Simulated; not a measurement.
## Molecular dynamics of ZnCu3H6Cl2O6

Input:

```yaml
accuracy: low
crystal:
  lattice:
    - [3.48534, 2.012262, 4.7855]
    - [-3.48534, 2.012262, 4.7855]
    - [0.0, -4.024524, 4.7855]
  atoms:
    - { symbol: Zn, position: [0.0, 0.0, 0.0] }
    - { symbol: Cu, position: [0.5, 0.5, 0.0] }
    - { symbol: Cu, position: [0.0, 0.5, 0.5] }
    - { symbol: Cu, position: [0.5, 0.0, 0.5] }
    - { symbol: H, position: [0.2237, 0.8112, 0.2237] }
    - { symbol: H, position: [0.2237, 0.2237, 0.8112] }
    - { symbol: H, position: [0.8112, 0.2237, 0.2237] }
    - { symbol: H, position: [0.7763, 0.1888, 0.7763] }
    - { symbol: H, position: [0.7763, 0.7763, 0.1888] }
    - { symbol: H, position: [0.1888, 0.7763, 0.7763] }
    - { symbol: Cl, position: [0.1943, 0.1943, 0.1943] }
    - { symbol: Cl, position: [0.8057, 0.8057, 0.8057] }
    - { symbol: O, position: [0.2668, 0.65, 0.2668] }
    - { symbol: O, position: [0.2668, 0.2668, 0.65] }
    - { symbol: O, position: [0.65, 0.2668, 0.2668] }
    - { symbol: O, position: [0.7332, 0.35, 0.7332] }
    - { symbol: O, position: [0.7332, 0.7332, 0.35] }
    - { symbol: O, position: [0.35, 0.7332, 0.7332] }
basis:
  ecutwfc: 420.0
kpoints:
  mp_grid: { grid: [2, 2, 2] }
hamiltonian:
  xc: pbesol
scf:
  occupations: { method: fermi_dirac, width: 0.05 }
  lower_state_search: "off"
md:
  timestep: 0.5
  n_steps: 80
  ensemble: npt_langevin
  temperature: 900.0
  initial_velocities: maxwell_boltzmann
  seed: 431292
  friction: 0.02
  pressure: 0.0
  fix_cell: []
```

Launched with:

```bash
$ dft run input.yaml --threads 1 --pin off --max-ram 3072MiB --backend cpu --events-out ev --progress --plain --runs-dir out
```

It starts from an unrelaxed structure (largest force component 4.45 eV/Å).

Output, in part (step lines):

```
md step     0: t =     0.00 fs  T =   850.0 K  F+E_penalty+E_count = -28621.87536594 eV  E_kin = 1.977678 eV  conserved = -28620.30913611 eV  P_inst = 2.3851 GPa  V = 201.3762 Å³  selection 1  (11 SCF iters)
md step     1: t =     0.50 fs  T =   839.5 K  F+E_penalty+E_count = -28621.69819500 eV  E_kin = 1.953272 eV  conserved = -28620.29988730 eV  P_inst = 2.8532 GPa  V = 201.3741 Å³  selection 1  (14 SCF iters)
md step     2: t =     1.00 fs  T =   911.7 K  F+E_penalty+E_count = -28621.97293437 eV  E_kin = 2.121341 eV  conserved = -28620.31277666 eV  P_inst = 1.9879 GPa  V = 201.3723 Å³  selection 1  (14 SCF iters)
md step     3: t =     1.50 fs  T =  1107.9 K  F+E_penalty+E_count = -28622.48951589 eV  E_kin = 2.577789 eV  conserved = -28620.32986299 eV  P_inst = 0.2566 GPa  V = 201.3670 Å³  selection 1  (14 SCF iters)
md step     4: t =     2.00 fs  T =  1260.0 K  F+E_penalty+E_count = -28622.94017324 eV  E_kin = 2.931609 eV  conserved = -28620.34265911 eV  P_inst = -1.9406 GPa  V = 201.3559 Å³  selection 1  (14 SCF iters)
md step     5: t =     2.50 fs  T =  1379.1 K  F+E_penalty+E_count = -28623.12953865 eV  E_kin = 3.208817 eV  conserved = -28620.34412629 eV  P_inst = -4.1531 GPa  V = 201.3444 Å³  selection 1  (11 SCF iters)
md step     6: t =     3.00 fs  T =  1273.7 K  F+E_penalty+E_count = -28623.03273294 eV  E_kin = 2.963481 eV  conserved = -28620.33246667 eV  P_inst = -6.2338 GPa  V = 201.3224 Å³  selection 1  (11 SCF iters)
md step     7: t =     3.50 fs  T =  1167.8 K  F+E_penalty+E_count = -28622.77421417 eV  E_kin = 2.717150 eV  conserved = -28620.32334085 eV  P_inst = -7.7923 GPa  V = 201.2761 Å³  selection 1  (10 SCF iters)
[... lines left out ...]
```

The steps, from the saved trajectory:

```
time (fs)  T (K)  potential energy less start (eV)  conserved less start (meV/atom)  P (GPa)  volume (Å³)
      0.0    850                             0.000                             0.00      2.4        201.4
      1.0    912                            -0.098                            -0.20      2.0        201.4
      2.0   1260                            -1.065                            -1.86     -1.9        201.4
      3.0   1274                            -1.157                            -1.30     -6.2        201.3
      4.0   1102                            -0.608                            -0.43     -8.9        201.2
      5.0    894                            -0.223                            -0.13    -10.2        200.9
      6.0    928                            -0.347                            -0.13    -10.1        200.7
      7.0   1206                            -0.982                            -0.41     -8.9        200.3
      8.0   1471                            -1.797                            -0.89     -6.5        199.9
      9.0   1638                            -2.298                            -1.06     -3.1        199.5
     10.0   1514                            -2.352                            -0.53     -0.4        199.2
     11.0   1585                            -2.489                            -0.24      0.3        198.9
     12.0   1736                            -2.955                            -0.77     -1.6        198.6
     13.0   1806                            -3.225                            -1.07     -5.0        198.3
     14.0   1602                            -2.982                            -0.56     -7.8        197.9
     15.0   1293                            -2.642                            -0.18     -9.4        197.5
     16.0   1249                            -2.594                            -0.16     -9.3        197.0
     17.0   1320                            -2.907                            -0.44     -7.7        196.3
     18.0   1498                            -3.320                            -0.64     -4.9        195.6
     19.0   1608                            -3.545                            -0.69     -1.5        194.9
     20.0   1620                            -3.534                            -0.78      1.3        194.2
     21.0   1510                            -3.235                            -0.72      2.7        193.5
     22.0   1375                            -2.848                            -0.21      2.2        192.8
     23.0   1403                            -2.820                            -0.89     -0.3        192.2
     24.0   1197                            -2.714                            -0.74     -3.0        191.5
     25.0   1028                            -2.368                            -0.27     -4.1        191.0
     26.0    960                            -2.107                            -0.19     -3.6        190.4
     27.0    843                            -2.057                            -0.16     -2.2        189.9
     28.0    943                            -2.232                            -0.25      0.2        189.4
     29.0   1124                            -2.531                            -0.57      2.8        189.0
     30.0   1188                            -2.665                            -0.79      4.9        188.6
     31.0   1071                            -2.412                            -0.60      6.0        188.3
     32.0    963                            -2.233                             0.02      5.3        188.2
     33.0   1044                            -2.653                            -0.64      2.8        188.1
     34.0   1150                            -2.907                            -0.78      0.5        188.0
     35.0    979                            -2.773                            -0.32     -0.7        187.9
     36.0    949                            -2.594                            -0.09     -0.2        187.9
     37.0    965                            -2.576                            -0.07      0.9        187.9
     38.0   1038                            -2.721                            -0.40      2.1        187.9
     39.0   1004                            -2.822                            -0.29      3.0        188.1
     40.0   1015                            -2.912                            -0.29      3.7        188.1
```

The run went to its last step. The conserved energy stayed within 2 meV per atom of its start (net change -0.29 meV per atom), so the integration is sound. The mean temperature of the second half is 23 % above the set value. A run of 0.04 ps of so small a system gives no equilibrium averages. Limits of this set-up: coarse k mesh, odd electron count without spin, low accuracy level. The cell's volume went from 201 to 188 Å³.

Mean squared displacements from the first frame to the last, about the centre of mass, the cell's change included: Zn 0.03 Å², Cu 0.02 Å², H 1.25 Å², Cl 0.15 Å², O 0.10 Å².

Last frame:

```xyz
18
Lattice="3.4279 1.8545 4.5904 -3.4734 1.8670 4.6183 -0.0120 -4.0107 4.7259" Properties=species:S:1:pos:R:3
Zn -0.084 -0.116 -0.036
Cu 0.037 1.889 4.665
Cu -1.958 -1.123 4.721
Cu 1.707 -1.048 4.616
H -2.144 1.085 6.164
H 0.029 -0.629 5.502
H 1.887 1.043 6.173
H 0.886 -0.997 7.974
H -0.475 0.980 7.691
H -1.698 -1.292 7.858
Cl 0.058 -0.157 2.593
Cl 0.427 -0.277 11.125
O -1.669 0.773 5.184
O -0.020 -1.513 5.192
O 1.535 0.797 5.268
O 1.515 -1.052 8.665
O -0.192 1.547 8.523
O -1.161 -0.849 8.506
```

Run time: 10 min on 1 thread of Arm Neoverse V2, on a shared host, peak memory 0.65 GiB.
